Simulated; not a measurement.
**MoC (triplet): wave-function methods side by side at distance Mo1–C2 = 1.805 Å, def2-SVP**

How much of the correlation energy of MoC (triplet) does each wave-function method recover here?

Computed with an electronic-structure code, Gaussian basis. Level: def2-SVP, core rule «outside noble gas», up to 5 orbitals frozen.

To be run: UHF; CCSD(T) on ROHF; CCSD(T) on UHF; CISD; CCSDT(Q) on ROHF; CCSDT(Q) on UHF; CASSCF and MRCISD+Q, 4 electrons in 4 orbitals; CASSCF and NEVPT2, 4 electrons in 4 orbitals; CASSCF and MRCISD+Q, 10 electrons in 10 orbitals; CASSCF and NEVPT2, 10 electrons in 10 orbitals.

34 further runs of the same task are left out: 9 for a known fault of the program, 20 that didn't finish, 5 set aside as unsound or not needed.

### Step 1. What is computed

The geometry derives from a PBE0/def2-TZVP stationary point (not a proven minimum). One bond is set to the value named and the two fragments are kept rigid. No spin-orbit coupling is included. Elements past krypton take def2 core potentials.

2 atoms, charge 0, spin multiplicity 3.

Atoms are counted from 1 here; the program's logs count them from 0.

Bond lengths: Mo1–C2 1.805 Å.

As a file:

```xyz
2
CMo
Mo    0.0000    0.0000    0.0000
C     0.0000    0.0000    1.8050
```

In the tables R marks a restricted open-shell determinant and U an unrestricted one; 'pair' is the active space of 4 electrons in 4 orbitals; 'valence' is the active space of 10 electrons in 10 orbitals; energies count from the table's Hartree-Fock row.

### Step 2. UHF

in.yaml

```yaml
crystal:
  periodic: [false, false, false]
  atoms:
    - {symbol: Mo, position_ang: [0.000000, 0.000000, 0.000000]}
    - {symbol: C, position_ang: [0.000000, 0.000000, 1.805000]}
basis:
  gaussian: {orbitals: def2-SVP}
magnetization: {spin_polarized: true, initial_magnetization: 2}
hamiltonian: {xc: hf}
output: {orbitals: {seedname: orbitals}}
```

Command:

```sh
dft run in.yaml --threads 1 --pin off --events-out ev --progress --plain --max-ram 2393MiB
```

Log:

```text
Functional definition: HF
  name "HF"
  cite "Fock, Z. Phys. 61, 126 (1930) doi:10.1007/BF01340294"
  parent pbe
  exchange = exact_x
  correlation = 0
475 factors; integrals over basis functions are off by at most 8.7e-4 eV
mean field evaluation 1: about -2855.8782 eV, gradient 3.0e1 eV
mean field evaluation 2: about -2855.9701 eV, gradient 3.0e1 eV
mean field evaluation 4: about -2860.3427 eV, gradient 3.5e0 eV
mean field evaluation 8: about -2860.4813 eV, gradient 1.0e0 eV
mean field evaluation 16: about -2862.2506 eV, gradient 2.7e-1 eV
mean field evaluation 32: about -2863.4473 eV, gradient 6.7e-2 eV
mean field evaluation 64: about -2863.4472 eV, gradient 7.2e-2 eV
mean field evaluation 96: about -2859.5088 eV, gradient 2.2e-1 eV
mean field evaluation 128: about -2859.5270 eV, gradient 1.8e-4 eV
mean field evaluation 160: about -2859.4891 eV, gradient 1.3e0 eV
mean field evaluation 192: about -2860.3482 eV, gradient 1.2e0 eV
mean field evaluation 224: about -2863.0433 eV, gradient 1.4e0 eV
mean field evaluation 256: about -2862.0091 eV, gradient 3.7e-1 eV
mean field evaluation 288: about -2857.6115 eV, gradient 9.8e0 eV
mean field evaluation 320: about -2859.5459 eV, gradient 1.5e0 eV
mean field evaluation 352: about -2860.4426 eV, gradient 3.5e-1 eV
mean field evaluation 384: about -2861.5336 eV, gradient 1.1e-1 eV
mean field evaluation 416: about -2844.4330 eV, gradient 2.8e1 eV
mean field evaluation 448: about -2860.9491 eV, gradient 7.5e0 eV
mean field -2863.44735646 eV, -105.2297494356 hartree, gradient 1.9e-5 eV, S^2 4.245388; 9 other end points of the search recorded, 0 dependent functions left out
reference -2863.44735646 eV, -105.2297494356 hartree; 11, 9 occupied and 34, 36 virtual orbitals, 475 factors
Total energy: -2863.44735646 eV, -105.2297494356 hartree
```

It took 2.4 s on 1 thread of Arm Neoverse V1, shared host.

From the report: ⟨S²⟩ of the determinant 4.245 (pure triplet: 2.00). The determinant is far from a pure spin state, so its energy mixes those of several spin states (harmless only where they are near-degenerate, as at dissociation).

### Step 3. CCSD(T) on ROHF

in.yaml

```yaml
crystal:
  periodic: [false, false, false]
  atoms:
    - {symbol: Mo, position_ang: [0.000000, 0.000000, 0.000000]}
    - {symbol: C, position_ang: [0.000000, 0.000000, 1.805000]}
basis:
  gaussian: {orbitals: def2-SVP}
magnetization: {spin_polarized: false, initial_magnetization: 2}
correlation: {method: ccsd_t, electrons: outside_noble_gas}
```

Launched as before.

Log (excerpt; [...] marks lines left out):

```text
Functional definition: HF
  name "HF"
  cite "Fock, Z. Phys. 61, 126 (1930) doi:10.1007/BF01340294"
  parent pbe
[...]
475 factors; integrals over basis functions are off by at most 8.7e-4 eV
[...]
mean field -2860.52814853 eV, -105.1224705228 hartree, gradient 1.9e-6 eV, S^2 2.000000; 26 other end points of the search recorded, 0 dependent functions left out
[...]
determinant -2860.52814853 eV, -105.1224705228 hartree, with singles and doubles -2869.19536395 eV, -105.4409848148 hartree
determinant -2860.44552312 eV, -105.1194340949 hartree, with singles and doubles -2868.74332294 eV, -105.4243726140 hartree
determinant -2859.39281730 eV, -105.0807478698 hartree, with singles and doubles -2867.11568300 eV, -105.3645579495 hartree
determinant -2859.32988924 eV, -105.0784353061 hartree, with singles and doubles -2866.85013705 eV, -105.3547993159 hartree
[...]
determinant -2860.52814853 eV, -105.1224705228 hartree, with singles and doubles -2869.19724082 eV, -105.4410537883 hartree
determinant -2860.44552312 eV, -105.1194340949 hartree, with singles and doubles -2868.74446639 eV, -105.4244146348 hartree
[...]
unrestricted determinant -2863.44735646 eV, -105.2297494356 hartree, S^2 4.2454
5 core orbitals not correlated: weight in the atoms' cores, before any rotation towards them, 0.995 or more for the frozen orbitals, at most 0.003 for the correlated occupied ones
reference -2860.52814853 eV, -105.1224705228 hartree; 6, 4 occupied and 34, 36 virtual orbitals, 475 factors
second order -9.61159473 eV of doubles, -0.04947005 eV of singles
cycle   1  -8.66909099 eV  change    1.3e-6 eV  update   3.0e-6
perturbative correction -0.58546449 eV, -0.0215154233 hartree
WARN: the results are in doubt because among natural orbitals full CI differs from the method by -0.161 eV
Total energy: -2869.78270401 eV, -105.4625691637 hartree
In doubt: among natural orbitals full CI differs from the method by -0.161 eV
```

It took 23 s on 1 thread of Arm Neoverse V1, shared host.

From the report: correlation -9.2546 eV; T1 0.093; largest double amplitude 0.10. The program marks this result as in doubt; its last lines say why.

### Step 4. CCSD(T) on UHF

in.yaml, as its differences from that of step 3:

```diff
@@ -7,3 +7,3 @@
   gaussian: {orbitals: def2-SVP}
-magnetization: {spin_polarized: false, initial_magnetization: 2}
+magnetization: {spin_polarized: true, initial_magnetization: 2}
 correlation: {method: ccsd_t, electrons: outside_noble_gas}
```

Launched as before.

Log (excerpt; [...] marks lines left out):

```text
Functional definition: HF
  name "HF"
  cite "Fock, Z. Phys. 61, 126 (1930) doi:10.1007/BF01340294"
  parent pbe
[...]
475 factors; integrals over basis functions are off by at most 8.7e-4 eV
[...]
mean field -2863.44735646 eV, -105.2297494356 hartree, gradient 1.5e-6 eV, S^2 4.245387; 27 other end points of the search recorded, 0 dependent functions left out
determinant -2863.44735646 eV, -105.2297494356 hartree, with singles and doubles -2869.26933758 eV, -105.4437032956 hartree
determinant -2862.25131490 eV, -105.1857957191 hartree, with singles and doubles -2868.80796402 eV, -105.4267481298 hartree
determinant -2862.21553990 eV, -105.1844810121 hartree, with singles and doubles -2867.89758562 eV, -105.3932923406 hartree
determinant -2862.01783839 eV, -105.1772156156 hartree, with singles and doubles -2867.96278239 eV, -105.3956882779 hartree
[...]
determinant -2860.02166530 eV, -105.1038576076 hartree, with singles and doubles -2865.67877983 eV, -105.3117527319 hartree
determinant -2863.44735646 eV, -105.2297494356 hartree, with singles and doubles -2869.39932397 eV, -105.4484802072 hartree
determinant -2862.25131490 eV, -105.1857957191 hartree, with singles and doubles -2868.85324026 eV, -105.4284120012 hartree
determinant -2860.56856152 eV, -105.1239556728 hartree, with singles and doubles -2868.78761570 eV, -105.4260003429 hartree
5 core orbitals not correlated: weight in the atoms' cores, before any rotation towards them, 0.991 or more for the frozen orbitals, at most 0.005 for the correlated occupied ones
reference -2863.44735646 eV, -105.2297494356 hartree; 6, 4 occupied and 34, 36 virtual orbitals, 475 factors
second order -4.54780823 eV of doubles, -0.00000000 eV of singles
cycle   1  -5.95196507 eV  change    2.4e-6 eV  update   4.2e-6
cycle   2  -5.95196414 eV  change    9.4e-7 eV  update   3.5e-6
perturbative correction -0.39013885 eV, -0.0143373383 hartree
Total energy: -2869.78945945 eV, -105.4628174217 hartree
```

It took 16 s on 1 thread of Arm Neoverse V1, shared host.

From the report: ⟨S²⟩ of the determinant 4.245 (pure triplet: 2.00); correlation -6.3421 eV; T1 0.134; largest double amplitude 0.11. The determinant is far from a pure spin state, so its energy mixes those of several spin states (harmless only where they are near-degenerate, as at dissociation).

### Step 5. CISD

in.yaml

```yaml
crystal:
  periodic: [false, false, false]
  atoms:
    - {symbol: Mo, position_ang: [0.000000, 0.000000, 0.000000]}
    - {symbol: C, position_ang: [0.000000, 0.000000, 1.805000]}
basis:
  gaussian: {orbitals: def2-SVP}
magnetization: {spin_polarized: false, initial_magnetization: 2}
correlation: {active_space: {ras: {orbitals: [4, 2, 34], electrons: 10, max_holes: 2, max_particles: 2}, fixed_orbitals: true}}
```

Launched as before.

Log (excerpt; [...] marks lines left out):

```text
Functional definition: HF
  name "HF"
  cite "Fock, Z. Phys. 61, 126 (1930) doi:10.1007/BF01340294"
  parent pbe
[...]
475 factors; integrals over basis functions are off by at most 8.7e-4 eV
[...]
mean field -2860.52814853 eV, -105.1224705228 hartree, gradient 6.9e-6 eV, S^2 2.000000; 12 other end points of the search recorded, 0 dependent functions left out
reference -2860.52814853 eV, -105.1224705228 hartree; 11, 9 occupied and 34, 36 virtual orbitals, 475 factors
state -2868.05175131 eV, -105.3989578253 hartree
Total energy: -2868.05175131 eV, -105.3989578253 hartree
```

Wall time 6.5 s (1 thread of Arm Neoverse V1, shared host).

From the report: 41,698 determinants.

### Step 6. CCSDT(Q) on ROHF

in.yaml, as its differences from that of step 5:

```diff
@@ -8,2 +8,2 @@
 magnetization: {spin_polarized: false, initial_magnetization: 2}
-correlation: {active_space: {ras: {orbitals: [4, 2, 34], electrons: 10, max_holes: 2, max_particles: 2}, fixed_orbitals: true}}
+correlation: {method: ccsdt_q, electrons: outside_noble_gas}
```

The command is unchanged.

Log (excerpt; [...] marks lines left out):

```text
Functional definition: HF
  name "HF"
  cite "Fock, Z. Phys. 61, 126 (1930) doi:10.1007/BF01340294"
  parent pbe
[...]
802 factors; integrals over basis functions are off by at most 1.8e-7 eV
[...]
mean field -2860.52818179 eV, -105.1224717450 hartree, gradient 1.9e-6 eV, S^2 2.000000; 26 other end points of the search recorded, 0 dependent functions left out
[...]
determinant -2860.52818179 eV, -105.1224717450 hartree, with singles and doubles -2869.19537743 eV, -105.4409853102 hartree
determinant -2860.44554877 eV, -105.1194350377 hartree, with singles and doubles -2868.74335006 eV, -105.4243736106 hartree
determinant -2859.39284680 eV, -105.0807489537 hartree, with singles and doubles -2867.11572766 eV, -105.3645595907 hartree
determinant -2859.32992118 eV, -105.0784364799 hartree, with singles and doubles -2866.85018290 eV, -105.3548010007 hartree
[...]
determinant -2857.25406948 eV, -105.0021503370 hartree, with singles and doubles -2864.19025158 eV, -105.2570503278 hartree
determinant -2860.52818179 eV, -105.1224717450 hartree, with singles and doubles -2869.19725516 eV, -105.4410543154 hartree
determinant -2860.44554877 eV, -105.1194350377 hartree, with singles and doubles -2868.74449260 eV, -105.4244155982 hartree
unrestricted determinant -2863.44736872 eV, -105.2297498863 hartree, S^2 4.2454
5 core orbitals not correlated: weight in the atoms' cores, before any rotation towards them, 0.995 or more for the frozen orbitals, at most 0.003 for the correlated occupied ones
reference -2860.52818179 eV, -105.1224717450 hartree; 6, 4 occupied and 34, 36 virtual orbitals, 802 factors
second order -9.61159360 eV of doubles, -0.04946913 eV of singles
cycle   1  -7.23421387 eV  change     2.4e0 eV  update   2.6e-1
[...]
cycle  35  -9.29766373 eV  change   -2.0e-7 eV  update   3.2e-7
perturbative correction -0.20988296 eV, -0.0077130566 hartree
Total energy: -2870.03572848 eV, -105.4718676414 hartree
```

Run time: 63 s. Hardware: 1 thread of Arm Neoverse V1, shared host; peak memory 0.42 GiB.

From the report: correlation -9.5075 eV; T1 0.092; largest double amplitude 0.11.

(Part 1 of 2 ends here.)
